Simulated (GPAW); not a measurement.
Crystal: Ti3Se.

```
Se Ti
1.0
     3.19745    0.00000    0.00000
    -1.59872    2.76907    0.00000
     0.00000    0.00000    7.94275
Se Ti
1 3
Direct
  0.00000 0.00000 0.00000
  0.66667 0.33333 0.50000
  0.33333 0.66667 0.77290
  0.33333 0.66667 0.22710
```

The cell comes from a database or a generator and needn't be the stable form of this composition.

- Program: GPAW 26.7.0
- Task: relaxation of cell and atoms
- Functional: PBEsol
- Dispersion: D4
- Potentials or basis: PAW data sets generated in the run's folder for this functional
- Cutoff: 600 eV
- Basis: pw
- k mesh: 6 × 6 × 3
- Occupations: fermi-dirac, width 0.05 eV
- Spin: no spin polarisation

At the start: pressure -6.0 GPa; volume 17.58 Å³/atom.

Question: How do energy, volume and symmetry change on relaxing?

Answer: Over 7 steps the energy falls by 14.1 meV/atom and the volume is 16.67 Å³/atom (-5.2 %); space group P-6m2 (No. 187, to 0.05 Å).

The path:
```tsv
step	energy change (eV)	largest force (eV/Å)	pressure (GPa)	volume (Å³)
1	0.0000	0.0948	-6.03	70.32
2	-0.0157	0.0583	-5.27	69.83
3	-0.0540	0.1731	0.17	66.74
4	-0.0553	0.1356	-0.11	66.85
5	-0.0569	0.0428	-0.32	66.89
6	-0.0568	0.0026	-0.17	66.77
7	-0.0566	0.0082	-0.03	66.69
```

Final structure:
```yaml
crystal:
  lattice:
    - [3.14042, 0.00000, 0.00000]
    - [-1.57021, 2.71968, 0.00000]
    - [0.00000, 0.00000, 7.80833]
  atoms:
    - { symbol: Se, position: [0.00000, 0.00000, 0.00000] }
    - { symbol: Ti, position: [0.66667, 0.33333, 0.50000] }
    - { symbol: Ti, position: [0.33333, 0.66667, 0.77196] }
    - { symbol: Ti, position: [0.33333, 0.66667, 0.22804] }
```

Caveat: the k mesh is coarse (spacing up to 0.38 Å⁻¹), so the values aren't converged; the real-space grid changes only in steps as the cell moves; pairwise dispersion overbinds metals, which lowers pressure and volume.

Run time: the PBEsol+D4 cell relaxation behind this (4 atoms in its input) took 5.1 min of wall time on one thread of Arm Neoverse V2. The host was shared with other jobs, which can slow a run.
